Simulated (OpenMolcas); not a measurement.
# Ac⁺: CASSCF terms and fine-structure levels

Aim: the low terms and levels of Ac⁺, with their order and spacing.

The numbers are computed with OpenMolcas 26.06 (state-averaged CASSCF, spin-orbit coupling by RASSI with atomic mean-field integrals), except any that are marked as measured or tabulated.

## 1. The atom as given

- Species: Ac⁺ (actinium, Z = 89, 88 electrons)
- Basis: ANO-RCC-MB [7s6p4d2f], 59 functions
- Scalar Hamiltonian: DKH4, point nucleus
- Inactive shells: 1s 2s 2p 3s 3p 3d 4s 4p 4d 4f 5s 5p 5d 6s 6p
- Active space: 2 electrons in 6 orbitals (6d 7s)
- Some configurations of this space: 7s2, 6d 7s, 6d2
- Orbitals: optimised for each spin and parity, averaged over the low roots

The outer shells:

7s2
```
7s [↑↓]
```

6d 7s
```
6d [↑ ][  ][  ][  ][  ]
7s [↑ ]
```

6d2
```
6d [↑ ][↑ ][  ][  ][  ]
```

The work runs as a chain of OpenMolcas steps in one folder; each step below is one input file. Labels, J, g values, rates, χT and fits are worked out afterwards by a script from the matrices that RASSI stores.

## 2. Basis and integrals

File a.inp:

```
&GATEWAY
Coord
1

Ac 0.0 0.0 0.0
Basis=ANO-RCC-MB
Group=XYZ
NoMove
AngMom=0.0 0.0 0.0
AMFI
&SEWARD
Relativistic=R04O02
```

Run with:

```
$ OMP_NUM_THREADS=1 MOLCAS_MEM=2252 MOLCAS_PROJECT=a pymolcas a.inp > a.log
```

What it wrote:

```text
Basis set label: AC.ANO-RCC...7S6P4D2F.

      Electronic valence basis set:
      ------------------
      Associated Effective Charge  89.000000 au
      Associated Actual Charge     89.000000 au
      Nuclear Model: Point charge

      Shell  nPrim  nBasis  Cartesian Spherical Contaminant
         s      27       7        X
         p      24       6        X
         d      18       4                 X
         f      14       2                 X
Relativistic=R04O02
                  Relativistic Douglas-Kroll-Hess integrals:
                    - DKH order of Hamiltonian: 4
                    - DKH order of Properties : 2
```

## 3. Reference wave functions, triplets of even parity, 15 roots

File a.inp:

```
&RASSCF
FileOrb=start.orb
Symmetry=1
Spin=3
nActEl=2 0 0
Inactive=21 22
Ras2=6 0
CIRoot=15 15 1
SDav=15
CIMx=300
Iter=120 100
PrWF=0.3
OrbListing=Nothing
MaxOrb=0
Atom
>>> COPY $Project.JobIph JOB001
```

Run with:

```
$ OMP_NUM_THREADS=1 MOLCAS_MEM=2252 MOLCAS_PROJECT=a pymolcas a.inp > a.log
```

start.orb holds the contracted functions of the basis, ordered by shell, or the orbitals of the step before.

What it wrote:

```text
Wave function specifications:
      -----------------------------

      Number of closed shell electrons          86
      Number of electrons in active shells       2
      Max number of holes in RAS1 space          0
      Max nr of electrons in RAS3 space          0
      Number of inactive orbitals               43
      Number of active orbitals                  6
      Number of secondary orbitals              10
      Spin quantum number                      1.0
      State symmetry                             1
Orbital specifications:
      -----------------------

      Symmetry species                           1   2
                                                ag  au
      Frozen orbitals                            0   0
      Inactive orbitals                         21  22
      Active orbitals                            6   0
      RAS1 orbitals                              0   0
      RAS2 orbitals                              6   0
      RAS3 orbitals                              0   0
      Secondary orbitals                         0  10
      Deleted orbitals                           0   0
      Number of basis functions                 27  32
      Number of CSFs                            15
      Number of root(s) required                15
      Iter CI   SX   CI       RASSCF       Energy    max ROT     max BLB   max BLB  Level Ln srch  Step   QN
          iter iter root      energy       change     param      element    value   shift minimum  type update
 Nr of preliminary CI iterations:   1
      Total energies have been shifted. Add               -25000.00 au
        1   1    2    0  -711.87300739    0.00E+00   6.65E-07   22  23 2 -1.40E-06   0.00   0.00    SX    NO
        2   1    2    0  -711.87300739   -3.27E-11   9.48E-08   22  23 2 -2.00E-07   0.00   0.00    SX    NO
        3   1    1    0  -711.87300739   -7.28E-12   0.00E+00   22  23 2 -2.85E-08   0.00   0.00    SX    NO
        4   1    1    0  -711.87300739    0.00E+00   0.00E+00   22  23 2 -2.85E-08   0.00   0.00    SX    NO
      Convergence after  4 iterations
        5   1    1    0  -711.87300739   -3.64E-11   0.00E+00   22  23 2 -2.85E-08   0.00   0.00    SX    NO
      Natural orbitals and occupation numbers for root  1
      sym 1:  -0.000000   1.000000  -0.000000   0.000000  -0.000000   1.000000
      Natural orbitals and occupation numbers for root  2
      sym 1:  -0.000000   0.000000   0.000000  -0.000000   1.000000   1.000000
      Natural orbitals and occupation numbers for root  3
      sym 1:   1.000000   0.000000  -0.000000   0.000000   0.000000   1.000000
::    RASSCF root number  1 Total energy: -25711.90520815
::    RASSCF root number  2 Total energy: -25711.90520815
::    RASSCF root number  3 Total energy: -25711.90520815
::    RASSCF root number  4 Total energy: -25711.90520815
::    RASSCF root number  5 Total energy: -25711.90520815
::    RASSCF root number  6 Total energy: -25711.86469585
::    RASSCF root number  7 Total energy: -25711.86469585
::    RASSCF root number  8 Total energy: -25711.86469585
::    RASSCF root number  9 Total energy: -25711.86469585
::    RASSCF root number 10 Total energy: -25711.86469585
::    RASSCF root number 11 Total energy: -25711.86469585
::    RASSCF root number 12 Total energy: -25711.86469585
::    RASSCF root number 13 Total energy: -25711.83873305
::    RASSCF root number 14 Total energy: -25711.83873305
::    RASSCF root number 15 Total energy: -25711.83873305
```

## 4. Reference wave functions, singlets of even parity, 20 roots

File a.inp:

```
&RASSCF
FileOrb=start.orb
Symmetry=1
Spin=1
nActEl=2 0 0
Inactive=21 22
Ras2=6 0
CIRoot=20 20 1
SDav=21
CIMx=300
Iter=120 100
PrWF=0.3
OrbListing=Nothing
MaxOrb=0
Atom
>>> COPY $Project.JobIph JOB002
```

What it wrote:

```text
Wave function specifications:
      -----------------------------

      Number of closed shell electrons          86
      Number of electrons in active shells       2
      Max number of holes in RAS1 space          0
      Max nr of electrons in RAS3 space          0
      Number of inactive orbitals               43
      Number of active orbitals                  6
      Number of secondary orbitals              10
      Spin quantum number                      0.0
      State symmetry                             1
Orbital specifications:
      -----------------------

      Symmetry species                           1   2
                                                ag  au
      Frozen orbitals                            0   0
      Inactive orbitals                         21  22
      Active orbitals                            6   0
      RAS1 orbitals                              0   0
      RAS2 orbitals                              6   0
      RAS3 orbitals                              0   0
      Secondary orbitals                         0  10
      Deleted orbitals                           0   0
      Number of basis functions                 27  32
      Number of CSFs                            21
      Number of root(s) required                20
      Iter CI   SX   CI       RASSCF       Energy    max ROT     max BLB   max BLB  Level Ln srch  Step   QN
          iter iter root      energy       change     param      element    value   shift minimum  type update
 Nr of preliminary CI iterations:   1
      Total energies have been shifted. Add               -25000.00 au
        1   1    2    0  -711.84789564    0.00E+00   1.58E-03   21  27 1 -4.80E-03*  0.00   0.00    SX    NO
        2   1    2    0  -711.84790435   -8.71E-06*  1.85E-04   21  27 1 -5.65E-04*  0.00   0.00    SX    NO
        3   1    2    0  -711.84790447   -1.22E-07*  2.29E-05   21  27 1 -6.96E-05   0.00   0.00    SX    NO
        4   1    2    0  -711.84790447   -1.89E-09   2.83E-06   21  27 1 -8.63E-06   0.00   0.00    SX    NO
      Convergence after  4 iterations
        5   1    2    0  -711.84790447   -4.73E-11   2.83E-06   21  27 1 -1.07E-06   0.00   0.00    SX    NO
      Natural orbitals and occupation numbers for root  1
      sym 1:   0.026580   0.026580   0.026580   0.026580   0.026580   1.867101
      Natural orbitals and occupation numbers for root  2
      sym 1:   0.048202   0.178726   1.137672   0.041295   0.177162   0.416943
      Natural orbitals and occupation numbers for root  3
      sym 1:   0.901607   0.127942   0.000272   0.140009   0.001540   0.828631
::    RASSCF root number  1 Total energy: -25711.92816342
::    RASSCF root number  2 Total energy: -25711.89214374
::    RASSCF root number  3 Total energy: -25711.89214374
::    RASSCF root number  4 Total energy: -25711.89214374
::    RASSCF root number  5 Total energy: -25711.89214374
::    RASSCF root number  6 Total energy: -25711.89214374
::    RASSCF root number  7 Total energy: -25711.83015700
::    RASSCF root number  8 Total energy: -25711.83015700
::    RASSCF root number  9 Total energy: -25711.83015700
::    RASSCF root number 10 Total energy: -25711.83015700
::    RASSCF root number 11 Total energy: -25711.83015700
::    RASSCF root number 12 Total energy: -25711.83015700
::    RASSCF root number 13 Total energy: -25711.83015700
::    RASSCF root number 14 Total energy: -25711.83015700
::    RASSCF root number 15 Total energy: -25711.83015700
::    RASSCF root number 16 Total energy: -25711.81955887
::    RASSCF root number 17 Total energy: -25711.81955887
::    RASSCF root number 18 Total energy: -25711.81955887
::    RASSCF root number 19 Total energy: -25711.81955887
::    RASSCF root number 20 Total energy: -25711.81955887
```

(Part 1 of 2 ends here.)

The OpenMolcas run behind this took 20 s (wall time) on one thread of Intel Xeon Platinum 8259CL (Skylake/Cascade Lake). The host was shared with other jobs, which can slow a run.
